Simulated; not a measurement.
# CH4FNSi: one molecule under many settings, part 2 of 2

Gaussian basis; the settings change from run to run. The steps go on from the part before.

## Step 7: B97/6-31G*

This run has charge +1, multiplicity 2, high accuracy.

in.yaml

```yaml
crystal:
  periodic: [false, false, false]
  atoms:
    - {symbol: N, position_ang: [-0.548064, 1.630019, -0.638273]}
    - {symbol: C, position_ang: [0.127151, 0.960971, 0.203101]}
    - {symbol: Si, position_ang: [0.232225, -0.917405, 0.225584]}
    - {symbol: F, position_ang: [-0.683085, -1.419369, -0.988597]}
    - {symbol: H, position_ang: [-1.027594, 1.015279, -1.301384]}
    - {symbol: H, position_ang: [0.676757, 1.540548, 0.955879]}
    - {symbol: H, position_ang: [1.619939, -1.388413, -0.000630]}
    - {symbol: H, position_ang: [-0.305128, -1.478632, 1.488519]}
basis:
  gaussian: {orbitals: "6-31G*"}
total_charge: 1
magnetization: {spin_polarized: true, initial_magnetization: 1}
hamiltonian: {xc: {name: B97}}
accuracy: high
output: {forces: true}
```

Launch:

```
dft run in.yaml --threads 2 --pin off --events-out ev --progress --plain --max-ram 4352MiB
```

Standard output (excerpt; [...] marks lines left out):

```text
Functional definition: B97
  name "B97"
  cite "Becke, J. Chem. Phys. 107, 8554 (1997) doi:10.1063/1.475007"
[...]
      + integral(e_c_pw_opposite_spin*poly(b97_u_opposite, cos0, cos1, cos2))
1602 factors; integrals over basis functions are off by at most 3.9e-9 eV
[...]
mean field -13174.09779683 eV, -484.1391643094 hartree, gradient 8.3e-8 eV, S^2 0.757381; 0 other end points of the search recorded, 0 dependent functions left out
[...]
reference -13174.09779879 eV, -484.1391643812 hartree; 20, 19 occupied and 52, 53 virtual orbitals, 1602 factors
Total energy: -13174.09779879 eV, -484.1391643812 hartree
Atom 0 at    -0.548064     1.630019    -0.638273 Å, force     1.246103    -3.557382     1.412810 eV/Å
Atom 1 at     0.127151     0.960971     0.203101 Å, force    -0.608607     4.188998    -0.543131 eV/Å
Atom 2 at     0.232225    -0.917405     0.225584 Å, force     0.129261    -3.414872    -0.039100 eV/Å
Atom 3 at    -0.683085    -1.419369    -0.988597 Å, force    -0.080084     0.548220    -0.071418 eV/Å
Atom 4 at    -1.027594     1.015279    -1.301384 Å, force    -1.019107     1.103909    -1.262123 eV/Å
Atom 5 at     0.676757     1.540548     0.955879 Å, force     0.333051    -0.163924     0.424834 eV/Å
Atom 6 at     1.619939    -1.388413    -0.000630 Å, force     0.105562     0.652390    -0.042127 eV/Å
Atom 7 at    -0.305128    -1.478632     1.488519 Å, force    -0.106179     0.642660     0.120255 eV/Å
Dipole moment:     0.235040     0.657189     0.342757 e Å
```

It took 29 s on 2 threads of Arm Neoverse V1, shared host; peak memory 0.65 GiB.

Largest force 4.268 eV/Å, ⟨S²⟩ 0.757.

## Step 8: r2SCAN50/def2-mTZVPP

Options: density fitting with cc-pVTZ-jkfit, a grid of angular degree 23, D4 dispersion.

in.yaml, as its differences from that of step 7:

```diff
@@ -12,7 +12,4 @@
 basis:
-  gaussian: {orbitals: "6-31G*"}
-total_charge: 1
-magnetization: {spin_polarized: true, initial_magnetization: 1}
-hamiltonian: {xc: {name: B97}}
-accuracy: high
+  gaussian: {orbitals: def2-mTZVPP, fitting: {mean_field: cc-pVTZ-jkfit}, final_grid: {core_spheres: 8, valence_spheres: 7, degree: 23}}
+hamiltonian: {xc: {name: r2SCAN50}, dispersion: d4}
 output: {forces: true}
```

Launched as before.

Standard output (excerpt; [...] marks lines left out):

```text
Functional definition: r2SCAN50
  name "r2SCAN50"
  cite "Bursch, Neugebauer, Ehlert & Grimme, J. Chem. Phys. 156, 134105 (2022) doi:10.1063/5.0086040"
  cite "Furness, Kaplan, Ning, Perdew & Sun, J. Phys. Chem. Lett. 11, 8208 (2020) doi:10.1021/acs.jpclett.0c02405"
  cite "Furness, Kaplan, Ning, Perdew & Sun, J. Phys. Chem. Lett. 11, 9248 (2020) doi:10.1021/acs.jpclett.0c03077"
  parent r2scan
[...]
478 factors; integrals over basis functions are off by at most 2.5e-1 eV
[...]
mean field -13184.65982710 eV, -484.5273117624 hartree, gradient 5.7e-5 eV, S^2 0.000000; 0 other end points of the search recorded, 0 dependent functions left out
[...]
reference -13184.65983344 eV, -484.5273119956 hartree; 20, 20 occupied and 94, 94 virtual orbitals, 478 factors
Total energy: -13184.70195017 eV, -484.5288597567 hartree
Atom 0 at    -0.548064     1.630019    -0.638273 Å, force     0.219751    -0.735479     0.244744 eV/Å
Atom 1 at     0.127151     0.960971     0.203101 Å, force    -0.258293     0.427463    -0.313397 eV/Å
Atom 2 at     0.232225    -0.917405     0.225584 Å, force    -0.111257    -0.176621    -0.154542 eV/Å
Atom 3 at    -0.683085    -1.419369    -0.988597 Å, force     0.252806     0.174546     0.336661 eV/Å
Atom 4 at    -1.027594     1.015279    -1.301384 Å, force     0.235545     0.263008     0.323525 eV/Å
Atom 5 at     0.676757     1.540548     0.955879 Å, force    -0.175800    -0.153173    -0.239551 eV/Å
Atom 6 at     1.619939    -1.388413    -0.000630 Å, force    -0.255541     0.091929     0.036428 eV/Å
Atom 7 at    -0.305128    -1.478632     1.488519 Å, force     0.092789     0.108327    -0.233868 eV/Å
Dipole moment:     0.236903    -0.260185     0.291585 e Å
```

Run time: 1.7 s. Hardware: 2 threads of Arm Neoverse V1, shared host.

Largest force 0.806 eV/Å, dipole 2.20 D.

## Step 9: HSE06/def2-TZVPD

This run has the search for lower states set to off.

in.yaml, as its differences from that of step 8:

```diff
@@ -12,4 +12,5 @@
 basis:
-  gaussian: {orbitals: def2-mTZVPP, fitting: {mean_field: cc-pVTZ-jkfit}, final_grid: {core_spheres: 8, valence_spheres: 7, degree: 23}}
-hamiltonian: {xc: {name: r2SCAN50}, dispersion: d4}
+  gaussian: {orbitals: def2-TZVPD}
+hamiltonian: {xc: {name: HSE06}}
+scf: {lower_state_search: off}
 output: {forces: true}
```

Launched as before.

Standard output (excerpt; [...] marks lines left out):

```text
Functional definition: HSE06
  name "HSE06"
  cite "Heyd, Scuseria & Ernzerhof, J. Chem. Phys. 118, 8207 (2003) doi:10.1063/1.1564060"
  cite "Krukau, Vydrov, Izmaylov & Scuseria, J. Chem. Phys. 125, 224106 (2006) doi:10.1063/1.2404663"
  cite "Heyd & Scuseria, J. Chem. Phys. 120, 7274 (2004) doi:10.1063/1.1668634"
  cite "Ernzerhof & Perdew, J. Chem. Phys. 109, 3313 (1998) doi:10.1063/1.476928"
  cite "Perdew, Burke & Ernzerhof, Phys. Rev. Lett. 77, 3865 (1996) doi:10.1103/PhysRevLett.77.3865"
  parent pbe
[...]
  # The whole range is PBE's own exchange, as in plane waves. The composition of these papers is wPBEh.
[...]
1050 factors; their error is unknown
131 factors; integrals over basis functions are off by at most 7.3e-7 eV
[...]
Total energy: -13180.50316376 eV, -484.3745572022 hartree
Atom 0 at    -0.548064     1.630019    -0.638273 Å, force    -0.014132     0.014906    -0.015301 eV/Å
Atom 1 at     0.127151     0.960971     0.203101 Å, force     0.016673     0.004415     0.019678 eV/Å
Atom 2 at     0.232225    -0.917405     0.225584 Å, force     0.015164    -0.006550     0.020200 eV/Å
Atom 3 at    -0.683085    -1.419369    -0.988597 Å, force    -0.008824    -0.017347    -0.013348 eV/Å
Atom 4 at    -1.027594     1.015279    -1.301384 Å, force    -0.008987     0.009064    -0.011118 eV/Å
Atom 5 at     0.676757     1.540548     0.955879 Å, force     0.002773     0.003123     0.003108 eV/Å
Atom 6 at     1.619939    -1.388413    -0.000630 Å, force    -0.001106    -0.003766    -0.001367 eV/Å
Atom 7 at    -0.305128    -1.478632     1.488519 Å, force    -0.001560    -0.003845    -0.001852 eV/Å
Dipole moment:     0.213802    -0.241574     0.262754 e Å
Checks for a lower state left out: stability, starts, cluster_reference, orbital_swaps, neighbouring_geometries, increment
```

Run time: 4.2 s. Hardware: 2 threads of Arm Neoverse V1, shared host; peak memory 0.4 GiB.

Largest force 0.026 eV/Å, dipole 2.00 D.

## Step 10: r2SCANh/aug-cc-pVTZ

Options: a grid of angular degree 23, finite nuclei.

in.yaml, as its differences from that of step 9:

```diff
@@ -12,5 +12,3 @@
 basis:
-  gaussian: {orbitals: def2-TZVPD}
-hamiltonian: {xc: {name: HSE06}}
-scf: {lower_state_search: off}
-output: {forces: true}
+  gaussian: {orbitals: aug-cc-pVTZ, final_grid: {core_spheres: 8, valence_spheres: 7, degree: 23}, nuclear_model: gaussian}
+hamiltonian: {xc: {name: r2SCANh}}
```

The command is unchanged.

Standard output (excerpt; [...] marks lines left out):

```text
Functional definition: r2SCANh
  name "r2SCANh"
  cite "Bursch, Neugebauer, Ehlert & Grimme, J. Chem. Phys. 156, 134105 (2022) doi:10.1063/5.0086040"
  cite "Furness, Kaplan, Ning, Perdew & Sun, J. Phys. Chem. Lett. 11, 8208 (2020) doi:10.1021/acs.jpclett.0c02405"
  cite "Furness, Kaplan, Ning, Perdew & Sun, J. Phys. Chem. Lett. 11, 9248 (2020) doi:10.1021/acs.jpclett.0c03077"
  parent r2scan
[...]
1198 factors; their error is unknown
[...]
mean field -13186.14486387 eV, -484.5818858571 hartree, gradient 3.2e-5 eV, S^2 0.000000; 0 other end points of the search recorded, 0 dependent functions left out
reference -13186.14488147 eV, -484.5818865040 hartree; 20, 20 occupied and 260, 260 virtual orbitals, 1198 factors
Total energy: -13186.14488147 eV, -484.5818865040 hartree
```

Wall time 6.5 s (2 threads of Arm Neoverse V1, shared host); peak memory 0.53 GiB.

## Step 11: All runs side by side

| level | charge | multiplicity | geometry | functions | energy (eV) | time |
| --- | --- | --- | --- | --- | --- | --- |
| CAM-B3LYP/def2-SVP | 0 | 1 | relaxed | 80 | -13178.889 | 1.2 s |
| LC-wPBE/6-31G | 0 | 1 | relaxed | 48 | -13177.757 | 1.2 s |
| LC-wPBE/def2-SVPD | 0 | 1 | scaled | 119 | -13173.135 | 9 s |
| rPW86-PBE/aug-cc-pVTZ | 0 | 1 | relaxed | 280 | -13207.885 | 33 s |
| wB97M-V/def2-TZVPP | 0 | 1 | shaken | 191 | -13187.446 | 76 s |
| B97/6-31G* | 1 | 2 | relaxed | 72 | -13174.098 | 29 s |
| r2SCAN50/def2-mTZVPP | 0 | 1 | relaxed | 114 | -13184.702 | 1.7 s |
| HSE06/def2-TZVPD | 0 | 1 | relaxed | 193 | -13180.503 | 4.2 s |
| r2SCANh/aug-cc-pVTZ | 0 | 1 | relaxed | 280 | -13186.145 | 6.5 s |

## Step 12: Results

This closing draws on all 2 parts.

```
                                         quantity                      value
                                             runs                          9
                                         quickest  CAM-B3LYP/def2-SVP, 1.2 s
                                          slowest   wB97M-V/def2-TZVPP, 76 s
spread of total energies, same state and geometry                    30.1 eV
                  dipole, same state and geometry             2.00 to 2.56 D
```

What this shows: Run time spans a factor of 61, from CAM-B3LYP/def2-SVP to wB97M-V/def2-TZVPP. The jobs differ in tasks and options as well as level. Total energies at one charge and spin differ by 30 eV between levels, so only differences within one level mean anything. At the PBE0-D4/def2-TZVP geometry and in the same state, runs without warnings or point charges leave forces up to 3.59 eV/Å (LC-wPBE/6-31G), against 7.0 eV/Å where the atoms were moved. At that geometry and state the dipole changes by 28 % between the lowest and highest value.
